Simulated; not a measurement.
**C₄H₁₀AlF: one molecule under many settings**

Aim: run C₄H₁₀AlF under a spread of inputs, and see what each costs and gives.

Method: the settings change from run to run; program: unnamed code, Gaussian basis.

### 1 The geometry

The geometry comes from an earlier relaxation with PBE0-D4 in a triple-zeta def2 set; it is a stationary point, not always the lowest conformer.

SMILES `C[CH2][Al]([F])[CH2]C`, 16 atoms, charge 0, spin multiplicity 1.

Atoms are counted from 1 here; the program's logs count them from 0.

Bond lengths: C1–C2 1.529 Å, C1–H7 1.094 Å, C1–H8 1.094 Å, C1–H9 1.094 Å, C2–Al3 1.953 Å, C2–H10 1.098 Å, C2–H11 1.098 Å, Al3–F4 1.660 Å, Al3–C5 1.953 Å, C5–C6 1.528 Å, C5–H12 1.099 Å, C5–H13 1.099 Å, C6–H14 1.093 Å, C6–H15 1.093 Å, C6–H16 1.094 Å. Angles: C2–C1–H7 111.8°, C2–C1–H8 112.1°, C2–C1–H9 111.8°, H7–C1–H8 107.0°, H7–C1–H9 106.7°, H8–C1–H9 107.0°, C1–C2–Al3 115.5°, C1–C2–H10 110.4°, C1–C2–H11 110.4°, Al3–C2–H10 107.8°, Al3–C2–H11 107.9°, H10–C2–H11 104.3°, C2–Al3–F4 117.0°, C2–Al3–C5 125.4°, F4–Al3–C5 117.7°, Al3–C5–C6 116.8°, Al3–C5–H12 107.3°, Al3–C5–H13 107.3° and more.

### 2 revPBE0/ANO-RCC-VTZP

Set apart from the defaults: coordinates scaled by 0.92, D3(BJ) dispersion.

Contents of in.yaml:

```yaml
crystal:
  periodic: [false, false, false]
  atoms:
    - {symbol: C, position_ang: [1.356683, -1.870733, 0.032296]}
    - {symbol: C, position_ang: [1.089201, -1.078765, -1.099192]}
    - {symbol: Al, position_ang: [-0.008672, 0.316757, -0.823856]}
    - {symbol: F, position_ang: [-0.326543, 1.196856, -2.030761]}
    - {symbol: C, position_ang: [-0.757057, 0.756614, 0.749256]}
    - {symbol: C, position_ang: [-1.591805, 1.887925, 0.759927]}
    - {symbol: H, position_ang: [0.516565, -2.268748, 0.417059]}
    - {symbol: H, position_ang: [1.975862, -2.635779, -0.178335]}
    - {symbol: H, position_ang: [1.787157, -1.337220, 0.768723]}
    - {symbol: H, position_ang: [1.949516, -0.723037, -1.490340]}
    - {symbol: H, position_ang: [0.693880, -1.642815, -1.837544]}
    - {symbol: H, position_ang: [-0.007456, 0.867105, 1.418507]}
    - {symbol: H, position_ang: [-1.261041, -0.054822, 1.080213]}
    - {symbol: H, position_ang: [-2.367506, 1.782109, 0.129387]}
    - {symbol: H, position_ang: [-1.098887, 2.714943, 0.470863]}
    - {symbol: H, position_ang: [-1.970964, 2.068633, 1.674735]}
basis:
  gaussian: {orbitals: ANO-RCC-VTZP}
hamiltonian: {xc: {name: revPBE0}, dispersion: d3bj}
```

Launch:

```
dft run in.yaml --threads 4 --pin off --events-out ev --progress --plain --max-ram 11315MiB
```

Standard output:

```text
Functional definition: revPBE0
  name "revPBE0"
  cite "Zhang & Yang, Phys. Rev. Lett. 80, 890 (1998) doi:10.1103/PhysRevLett.80.890"
  cite "Adamo & Barone, J. Chem. Phys. 110, 6158 (1999) doi:10.1063/1.478522"
  cite "Perdew, Burke & Ernzerhof, Phys. Rev. Lett. 77, 3865 (1996) doi:10.1103/PhysRevLett.77.3865"
  parameter a = 0.25
  parameter kappa = 1.245
  parameter beta = 0.06672455060314922
  exchange = (1 - a)*pbe_x(kappa = kappa, mu = beta*pi^2/3) + a*exact_x
  correlation = pbe_c(beta = beta)
2090 factors; their error is unknown
mean field evaluation 1: about -13619.8323 eV, gradient 9.8e1 eV
mean field evaluation 2: about -13612.3210 eV, gradient 1.1e2 eV
mean field evaluation 4: about -13639.4294 eV, gradient 4.3e0 eV
mean field evaluation 8: about -13639.4625 eV, gradient 6.6e-2 eV
mean field evaluation 16: about -13639.4440 eV, gradient 4.0e-5 eV
mean field -13639.44399788 eV, -501.2403217751 hartree, gradient 4.0e-5 eV, S^2 0.000000; 0 other end points of the search recorded, 0 dependent functions left out
reference -13639.44408074 eV, -501.2403248201 hartree; 28, 28 occupied and 296, 296 virtual orbitals, 2090 factors
Total energy: -13640.17019352 eV, -501.2670089726 hartree
Relativity: scalar
```

Run time: 12 s. Hardware: 4 threads of Arm Neoverse V1, shared host; peak memory 1.1 GiB.

### 3 B3LYP5/def2-mTZVPP

This run has atoms shaken by 0.03 Å, density fitting with cc-pVTZ-jkfit.

Contents of in.yaml:

```yaml
crystal:
  periodic: [false, false, false]
  atoms:
    - {symbol: C, position_ang: [1.471343, -2.082403, 0.095531]}
    - {symbol: C, position_ang: [1.177636, -1.173527, -1.236158]}
    - {symbol: Al, position_ang: [0.003260, 0.304216, -0.862717]}
    - {symbol: F, position_ang: [-0.312435, 1.335710, -2.208952]}
    - {symbol: C, position_ang: [-0.867689, 0.812916, 0.810118]}
    - {symbol: C, position_ang: [-1.769472, 2.018940, 0.904183]}
    - {symbol: H, position_ang: [0.578525, -2.482311, 0.448753]}
    - {symbol: H, position_ang: [2.167394, -2.910418, -0.147096]}
    - {symbol: H, position_ang: [1.961938, -1.440991, 0.866959]}
    - {symbol: H, position_ang: [2.111573, -0.752150, -1.586449]}
    - {symbol: H, position_ang: [0.721753, -1.743993, -1.989710]}
    - {symbol: H, position_ang: [-0.022944, 0.899706, 1.562037]}
    - {symbol: H, position_ang: [-1.396712, -0.060709, 1.198854]}
    - {symbol: H, position_ang: [-2.557895, 1.940001, 0.139993]}
    - {symbol: H, position_ang: [-1.212465, 2.999972, 0.458431]}
    - {symbol: H, position_ang: [-2.161191, 2.258461, 1.836211]}
basis:
  gaussian: {orbitals: def2-mTZVPP, fitting: {mean_field: cc-pVTZ-jkfit}}
hamiltonian: {xc: {name: B3LYP5}}
output: {forces: true}
```

Same command.

Standard output:

```text
Functional definition: B3LYP5
  name "B3LYP5"
  cite "Stephens, Devlin, Chabalowski & Frisch, J. Phys. Chem. 98, 11623 (1994) doi:10.1021/j100096a001"
  cite "Becke, Phys. Rev. A 38, 3098 (1988) doi:10.1103/PhysRevA.38.3098"
  cite "Lee, Yang & Parr, Phys. Rev. B 37, 785 (1988) doi:10.1103/PhysRevB.37.785"
  cite "Vosko, Wilk & Nusair, Can. J. Phys. 58, 1200 (1980) doi:10.1139/p80-159"
  parameter a0 = 0.2
  parameter ax = 0.72
  parameter ac = 0.81
  exchange = (1 - a0 - ax)*slater_x + ax*b88_x + a0*exact_x
  correlation = (1 - ac)*vwn5_c + ac*lyp_c
816 factors; integrals over basis functions are off by at most 2.2e-1 eV
mean field evaluation 1: about -13607.3524 eV, gradient 9.0e1 eV
mean field evaluation 2: about -13591.7986 eV, gradient 1.2e2 eV
mean field evaluation 4: about -13624.7057 eV, gradient 7.9e0 eV
mean field evaluation 8: about -13624.8100 eV, gradient 7.3e-2 eV
mean field evaluation 16: about -13624.8100 eV, gradient 3.6e-5 eV
mean field -13624.81001858 eV, -500.7025329549 hartree, gradient 3.6e-5 eV, S^2 0.000000; 0 other end points of the search recorded, 0 dependent functions left out
the calculation of the forces begins
reference -13624.81032651 eV, -500.7025442709 hartree; 28, 28 occupied and 144, 144 virtual orbitals, 816 factors
Total energy: -13624.81032651 eV, -500.7025442709 hartree
Atom 0 at     1.471343    -2.082403     0.095531 Å, force     2.063867     1.714163    -1.980003 eV/Å
Atom 1 at     1.177636    -1.173527    -1.236158 Å, force     0.707941    -0.223007     3.022153 eV/Å
Atom 2 at     0.003260     0.304216    -0.862717 Å, force    -0.669474     1.327707    -0.961673 eV/Å
Atom 3 at    -0.312435     1.335710    -2.208952 Å, force     0.200112    -0.630756     0.802138 eV/Å
Atom 4 at    -0.867689     0.812916     0.810118 Å, force     1.154580    -0.450821     1.350144 eV/Å
Atom 5 at    -1.769472     2.018940     0.904183 Å, force     1.629756     2.416524    -4.224247 eV/Å
Atom 6 at     0.578525    -2.482311     0.448753 Å, force    -1.567171    -0.728858     0.858995 eV/Å
Atom 7 at     2.167394    -2.910418    -0.147096 Å, force    -0.334483     0.376752     0.124220 eV/Å
Atom 8 at     1.961938    -1.440991     0.866959 Å, force    -0.446459    -0.563061    -0.397401 eV/Å
Atom 9 at     2.111573    -0.752150    -1.586449 Å, force     0.332104    -0.083656    -0.369302 eV/Å
Atom 10 at     0.721753    -1.743993    -1.989710 Å, force    -0.374705    -1.035960    -1.273742 eV/Å
Atom 11 at    -0.022944     0.899706     1.562037 Å, force    -0.584743     0.017360    -0.598406 eV/Å
Atom 12 at    -1.396712    -0.060709     1.198854 Å, force    -0.158641    -0.279496    -0.025488 eV/Å
Atom 13 at    -2.557895     1.940001     0.139993 Å, force    -0.250058    -0.120484     0.529852 eV/Å
Atom 14 at    -1.212465     2.999972     0.458431 Å, force    -1.007694    -2.015565     1.352367 eV/Å
Atom 15 at    -2.161191     2.258461     1.836211 Å, force    -0.694931     0.279159     1.790393 eV/Å
Dipole moment:     0.106267    -0.341713     0.362677 e Å
```

Wall time 2.3 s (4 threads of Arm Neoverse V1, shared host).

Largest force 5.132 eV/Å, dipole 2.45 D.

### 4 B2GP-PLYP/def2-TZVP

Set apart from the defaults: multiplicity 3, atoms shaken by 0.08 Å.

Contents of in.yaml:

```yaml
crystal:
  periodic: [false, false, false]
  atoms:
    - {symbol: C, position_ang: [1.496598, -2.003729, 0.059125]}
    - {symbol: C, position_ang: [1.198122, -1.168046, -1.094922]}
    - {symbol: Al, position_ang: [-0.041462, 0.279427, -0.948214]}
    - {symbol: F, position_ang: [-0.310496, 1.317004, -2.242012]}
    - {symbol: C, position_ang: [-0.841768, 0.700895, 0.690521]}
    - {symbol: C, position_ang: [-1.850566, 1.940929, 0.750067]}
    - {symbol: H, position_ang: [0.524530, -2.394331, 0.511634]}
    - {symbol: H, position_ang: [2.063881, -3.026423, -0.138131]}
    - {symbol: H, position_ang: [1.915647, -1.451987, 0.758986]}
    - {symbol: H, position_ang: [2.188795, -0.746591, -1.551898]}
    - {symbol: H, position_ang: [0.677329, -1.823400, -2.021759]}
    - {symbol: H, position_ang: [0.065205, 0.833701, 1.459116]}
    - {symbol: H, position_ang: [-1.322211, 0.015565, 1.082802]}
    - {symbol: H, position_ang: [-2.514928, 2.008257, 0.098319]}
    - {symbol: H, position_ang: [-1.229107, 2.950747, 0.437789]}
    - {symbol: H, position_ang: [-2.210066, 2.241435, 1.792587]}
basis:
  gaussian: {orbitals: def2-TZVP}
magnetization: {spin_polarized: true, initial_magnetization: 2}
hamiltonian: {xc: {name: B2GP-PLYP}}
output: {forces: true}
```

Same command.

Standard output:

```text
Functional definition: B2GP-PLYP
  name "B2GP-PLYP"
  cite "Karton, Tarnopolsky, Lamère, Schatz & Martin, J. Phys. Chem. A 112, 12868 (2008) doi:10.1021/jp801805p"
  cite "Becke, Phys. Rev. A 38, 3098 (1988) doi:10.1103/PhysRevA.38.3098"
  cite "Lee, Yang & Parr, Phys. Rev. B 37, 785 (1988) doi:10.1103/PhysRevB.37.785"
  parameter a = 0.65
  parameter c = 0.36
  exchange = (1 - a)*b88_x + a*exact_x
  correlation = (1 - c)*lyp_c + c*(mp2_os + mp2_ss)
1727 factors; integrals over basis functions are off by at most 1.1e-3 eV
mean field evaluation 1: about -13590.0946 eV, gradient 4.3e1 eV
mean field evaluation 2: about -13590.1003 eV, gradient 4.3e1 eV
mean field evaluation 4: about -13598.7943 eV, gradient 4.8e0 eV
mean field evaluation 8: about -13599.1781 eV, gradient 5.5e-1 eV
mean field evaluation 16: about -13599.2490 eV, gradient 4.7e-2 eV
mean field evaluation 32: about -13599.2491 eV, gradient 3.3e-5 eV
mean field -13599.24907103 eV, -499.7631854582 hartree, gradient 9.9e-6 eV, S^2 2.019149; 4 other end points of the search recorded, 0 dependent functions left out
10 core orbitals not correlated: weight in the atoms' cores, before any rotation towards them, 1.000 or more for the frozen orbitals, at most 0.000 for the correlated occupied ones
reference -13599.24922797 eV, -499.7631912258 hartree; 19, 17 occupied and 223, 225 virtual orbitals, 1727 factors
second order -31.55454030 eV of doubles, -0.00000000 eV of singles
the calculation of the forces begins
Total energy: -13610.60886248 eV, -500.1806500941 hartree
Atom 0 at     1.496598    -2.003729     0.059125 Å, force    -2.994980    -4.982084    -1.482780 eV/Å
Atom 1 at     1.198122    -1.168046    -1.094922 Å, force     2.846248    -2.973756    -4.491976 eV/Å
Atom 2 at    -0.041462     0.279427    -0.948214 Å, force    -3.358065    -0.222171    -3.733873 eV/Å
Atom 3 at    -0.310496     1.317004    -2.242012 Å, force     0.925546     0.351381     0.378136 eV/Å
Atom 4 at    -0.841768     0.700895     0.690521 Å, force     4.037458     9.001079     2.423958 eV/Å
Atom 5 at    -1.850566     1.940929     0.750067 Å, force     9.010656     3.141776     4.925878 eV/Å
Atom 6 at     0.524530    -2.394331     0.511634 Å, force     0.953844     0.448142    -0.546116 eV/Å
Atom 7 at     2.063881    -3.026423    -0.138131 Å, force    -0.715576     2.282952     0.064310 eV/Å
Atom 8 at     1.915647    -1.451987     0.758986 Å, force     2.575280     2.127367     3.474169 eV/Å
Atom 9 at     2.188795    -0.746591    -1.551898 Å, force    -1.435434    -0.139924     0.766941 eV/Å
Atom 10 at     0.677329    -1.823400    -2.021759 Å, force     0.989500     2.194325     2.581419 eV/Å
Atom 11 at     0.065205     0.833701     1.459116 Å, force    -1.524849     0.250992    -1.330033 eV/Å
Atom 12 at    -1.322211     0.015565     1.082802 Å, force    -4.311496    -7.470466     2.858191 eV/Å
Atom 13 at    -2.514928     2.008257     0.098319 Å, force    -6.291132    -0.506789    -5.536968 eV/Å
Atom 14 at    -1.229107     2.950747     0.437789 Å, force    -1.168261    -2.346721     0.906922 eV/Å
Atom 15 at    -2.210066     2.241435     1.792587 Å, force     0.461264    -1.156105    -1.258178 eV/Å
Dipole moment:     0.667515    -0.192358     0.733409 e Å
```

Wall time 60 s (4 threads of Arm Neoverse V1, shared host); peak memory 1.3 GiB.

Largest force 10.739 eV/Å, dipole 4.85 D, ⟨S²⟩ 2.019.

### 5 B3LYP5/def2-SVPD

Set apart from the defaults: atoms shaken by 0.03 Å, high accuracy.

Contents of in.yaml:

```yaml
crystal:
  periodic: [false, false, false]
  atoms:
    - {symbol: C, position_ang: [1.504955, -2.019164, 0.015107]}
    - {symbol: C, position_ang: [1.219898, -1.163766, -1.160351]}
    - {symbol: Al, position_ang: [-0.048147, 0.326782, -0.915904]}
    - {symbol: F, position_ang: [-0.350251, 1.357465, -2.194181]}
    - {symbol: C, position_ang: [-0.860322, 0.847746, 0.822675]}
    - {symbol: C, position_ang: [-1.729755, 1.983814, 0.822733]}
    - {symbol: H, position_ang: [0.551332, -2.478548, 0.421475]}
    - {symbol: H, position_ang: [2.119359, -2.857078, -0.218318]}
    - {symbol: H, position_ang: [2.022091, -1.468406, 0.851907]}
    - {symbol: H, position_ang: [2.097699, -0.788254, -1.517507]}
    - {symbol: H, position_ang: [0.760509, -1.773411, -1.940776]}
    - {symbol: H, position_ang: [-0.021293, 0.952455, 1.582814]}
    - {symbol: H, position_ang: [-1.363737, -0.045525, 1.130888]}
    - {symbol: H, position_ang: [-2.579876, 1.975368, 0.205751]}
    - {symbol: H, position_ang: [-1.180250, 3.014102, 0.498821]}
    - {symbol: H, position_ang: [-2.127304, 2.242637, 1.782973]}
basis:
  gaussian: {orbitals: def2-SVPD}
hamiltonian: {xc: {name: B3LYP5}}
accuracy: high
```

Launched as before.

Standard output:

```text
Functional definition: B3LYP5
  name "B3LYP5"
  cite "Stephens, Devlin, Chabalowski & Frisch, J. Phys. Chem. 98, 11623 (1994) doi:10.1021/j100096a001"
  cite "Becke, Phys. Rev. A 38, 3098 (1988) doi:10.1103/PhysRevA.38.3098"
  cite "Lee, Yang & Parr, Phys. Rev. B 37, 785 (1988) doi:10.1103/PhysRevB.37.785"
  cite "Vosko, Wilk & Nusair, Can. J. Phys. 58, 1200 (1980) doi:10.1139/p80-159"
  parameter a0 = 0.2
  parameter ax = 0.72
  parameter ac = 0.81
  exchange = (1 - a0 - ax)*slater_x + ax*b88_x + a0*exact_x
  correlation = (1 - ac)*vwn5_c + ac*lyp_c
4197 factors; integrals over basis functions are off by at most 3.6e-9 eV
mean field evaluation 1: about -13597.4171 eV, gradient 8.7e1 eV
mean field evaluation 2: about -13579.7371 eV, gradient 1.2e2 eV
mean field evaluation 4: about -13614.8022 eV, gradient 7.7e0 eV
mean field evaluation 8: about -13615.0449 eV, gradient 2.7e-1 eV
mean field evaluation 16: about -13615.0451 eV, gradient 7.7e-5 eV
mean field -13615.04512045 eV, -500.3436795675 hartree, gradient 4.4e-8 eV, S^2 0.000000; 0 other end points of the search recorded, 0 dependent functions left out
reference -13615.04517567 eV, -500.3436815966 hartree; 28, 28 occupied and 179, 179 virtual orbitals, 4197 factors
Total energy: -13615.04517567 eV, -500.3436815966 hartree
```

It took 16 s on 4 threads of Arm Neoverse V1, shared host; peak memory 1.4 GiB.

### 6 r2SCAN/6-31G

Set apart from the defaults: density fitting with def2-universal-jkfit.

Contents of in.yaml:

```yaml
crystal:
  periodic: [false, false, false]
  atoms:
    - {symbol: C, position_ang: [1.474656, -2.033405, 0.035104]}
    - {symbol: C, position_ang: [1.183915, -1.172571, -1.194773]}
    - {symbol: Al, position_ang: [-0.009426, 0.344301, -0.895496]}
    - {symbol: F, position_ang: [-0.354938, 1.300931, -2.207349]}
    - {symbol: C, position_ang: [-0.822888, 0.822407, 0.814409]}
    - {symbol: C, position_ang: [-1.730223, 2.052092, 0.826008]}
    - {symbol: H, position_ang: [0.561483, -2.466030, 0.453325]}
    - {symbol: H, position_ang: [2.147676, -2.864978, -0.193842]}
    - {symbol: H, position_ang: [1.942562, -1.453500, 0.835568]}
    - {symbol: H, position_ang: [2.119039, -0.785910, -1.619934]}
    - {symbol: H, position_ang: [0.754217, -1.785668, -1.997330]}
    - {symbol: H, position_ang: [-0.008104, 0.942505, 1.541856]}
    - {symbol: H, position_ang: [-1.370697, -0.059589, 1.174144]}
    - {symbol: H, position_ang: [-2.573376, 1.937075, 0.140638]}
    - {symbol: H, position_ang: [-1.194443, 2.951025, 0.511808]}
    - {symbol: H, position_ang: [-2.142353, 2.248514, 1.820364]}
basis:
  gaussian: {orbitals: 6-31G, fitting: {mean_field: def2-universal-jkfit}}
hamiltonian: {xc: {name: r2SCAN}}
output: {forces: true}
```

Same command.

Standard output:

```text
Functional definition: r2SCAN
  name "r2SCAN"
  cite "Furness, Kaplan, Ning, Perdew & Sun, J. Phys. Chem. Lett. 11, 8208 (2020) doi:10.1021/acs.jpclett.0c02405"
  cite "Furness, Kaplan, Ning, Perdew & Sun, J. Phys. Chem. Lett. 11, 9248 (2020) doi:10.1021/acs.jpclett.0c03077"
  parent r2scan
  parameter k0 = 0.174
  parameter k1 = 0.065
  parameter a1 = 4.9479
  exchange = r2scan_x(k0 = k0, k1 = k1, a1 = a1)
  correlation = r2scan_c
685 factors; integrals over basis functions are off by at most 4.1e-2 eV
mean field evaluation 1: about -13605.9238 eV, gradient 7.8e1 eV
mean field evaluation 2: about -13592.8295 eV, gradient 1.1e2 eV
mean field evaluation 4: about -13620.1424 eV, gradient 5.1e0 eV
mean field evaluation 8: about -13620.2096 eV, gradient 2.1e-1 eV
mean field -13620.20974006 eV, -500.5334758373 hartree, gradient 6.1e-5 eV, S^2 0.000000; 0 other end points of the search recorded, 0 dependent functions left out
the calculation of the forces begins
reference -13620.20975428 eV, -500.5334763601 hartree; 28, 28 occupied and 50, 50 virtual orbitals, 685 factors
Total energy: -13620.20975428 eV, -500.5334763601 hartree
Atom 0 at     1.474656    -2.033405     0.035104 Å, force    -0.002923    -0.075303     0.210554 eV/Å
Atom 1 at     1.183915    -1.172571    -1.194773 Å, force     0.031574     0.031065    -0.195077 eV/Å
Atom 2 at    -0.009426     0.344301    -0.895496 Å, force     0.280035    -0.849948     1.261156 eV/Å
Atom 3 at    -0.354938     1.300931    -2.207349 Å, force    -0.375068     1.043141    -1.436176 eV/Å
Atom 4 at    -0.822888     0.822407     0.814409 Å, force     0.073408    -0.150144     0.137685 eV/Å
Atom 5 at    -1.730223     2.052092     0.826008 Å, force    -0.109283     0.176258    -0.075443 eV/Å
Atom 6 at     0.561483    -2.466030     0.453325 Å, force    -0.153596    -0.064594     0.040472 eV/Å
Atom 7 at     2.147676    -2.864978    -0.193842 Å, force     0.102712    -0.115874    -0.064407 eV/Å
Atom 8 at     1.942562    -1.453500     0.835568 Å, force     0.081451     0.107795     0.105513 eV/Å
Atom 9 at     2.119039    -0.785910    -1.619934 Å, force     0.199673     0.039504    -0.076820 eV/Å
Atom 10 at     0.754217    -1.785668    -1.997330 Å, force    -0.057815    -0.149033    -0.147740 eV/Å
Atom 11 at    -0.008104     0.942505     1.541856 Å, force     0.143104     0.057945     0.151064 eV/Å
Atom 12 at    -1.370697    -0.059589     1.174144 Å, force    -0.137665    -0.148555     0.075212 eV/Å
Atom 13 at    -2.573376     1.937075     0.140638 Å, force    -0.126656    -0.040432    -0.102037 eV/Å
Atom 14 at    -1.194443     2.951025     0.511808 Å, force     0.101146     0.127315    -0.040419 eV/Å
Atom 15 at    -2.142353     2.248514     1.820364 Å, force    -0.050096     0.010860     0.156462 eV/Å
Dipole moment:     0.105137    -0.277220     0.362192 e Å
```

Wall time 2.4 s (4 threads of Arm Neoverse V1, shared host).

Largest force 1.814 eV/Å, dipole 2.25 D.

### 7 B3LYP5/def2-SVP

Options: atoms shaken by 0.08 Å, finite nuclei.

Contents of in.yaml:

```yaml
crystal:
  periodic: [false, false, false]
  atoms:
    - {symbol: C, position_ang: [1.476284, -1.986874, -0.048062]}
    - {symbol: C, position_ang: [1.254416, -1.006219, -1.157748]}
    - {symbol: Al, position_ang: [-0.075832, 0.461826, -0.984577]}
    - {symbol: F, position_ang: [-0.309346, 1.402973, -2.222895]}
    - {symbol: C, position_ang: [-0.925999, 0.883556, 0.865759]}
    - {symbol: C, position_ang: [-1.858079, 2.212348, 0.885208]}
    - {symbol: H, position_ang: [0.495777, -2.345630, 0.470931]}
    - {symbol: H, position_ang: [2.168288, -2.837294, -0.216528]}
    - {symbol: H, position_ang: [1.856072, -1.523718, 0.775834]}
    - {symbol: H, position_ang: [2.221597, -0.912789, -1.604050]}
    - {symbol: H, position_ang: [0.743895, -1.685555, -2.051876]}
    - {symbol: H, position_ang: [0.108425, 0.816635, 1.521496]}
    - {symbol: H, position_ang: [-1.382174, -0.223802, 1.204641]}
    - {symbol: H, position_ang: [-2.514838, 1.885268, 0.144816]}
    - {symbol: H, position_ang: [-1.165016, 2.947166, 0.525314]}
    - {symbol: H, position_ang: [-2.087790, 2.341041, 1.881664]}
basis:
  gaussian: {orbitals: def2-SVP, nuclear_model: gaussian}
hamiltonian: {xc: {name: B3LYP5}}
```

The command is unchanged.

Standard output:

```text
Functional definition: B3LYP5
  name "B3LYP5"
  cite "Stephens, Devlin, Chabalowski & Frisch, J. Phys. Chem. 98, 11623 (1994) doi:10.1021/j100096a001"
  cite "Becke, Phys. Rev. A 38, 3098 (1988) doi:10.1103/PhysRevA.38.3098"
  cite "Lee, Yang & Parr, Phys. Rev. B 37, 785 (1988) doi:10.1103/PhysRevB.37.785"
  cite "Vosko, Wilk & Nusair, Can. J. Phys. 58, 1200 (1980) doi:10.1139/p80-159"
  parameter a0 = 0.2
  parameter ax = 0.72
  parameter ac = 0.81
  exchange = (1 - a0 - ax)*slater_x + ax*b88_x + a0*exact_x
  correlation = (1 - ac)*vwn5_c + ac*lyp_c
1586 factors; their error is unknown
mean field evaluation 1: about -13597.7184 eV, gradient 7.9e1 eV
mean field evaluation 2: about -13585.1153 eV, gradient 1.1e2 eV
mean field evaluation 4: about -13612.8189 eV, gradient 4.7e0 eV
mean field evaluation 8: about -13612.8682 eV, gradient 4.9e-2 eV
mean field evaluation 16: about -13612.9181 eV, gradient 2.7e-5 eV
mean field -13612.91809694 eV, -500.2655128952 hartree, gradient 2.7e-5 eV, S^2 0.000000; 0 other end points of the search recorded, 0 dependent functions left out
reference -13612.91837821 eV, -500.2655232316 hartree; 28, 28 occupied and 110, 110 virtual orbitals, 1586 factors
Total energy: -13612.91837821 eV, -500.2655232316 hartree
```

It took 1.8 s on 4 threads of Arm Neoverse V1, shared host.

[end of part 1 of 2]
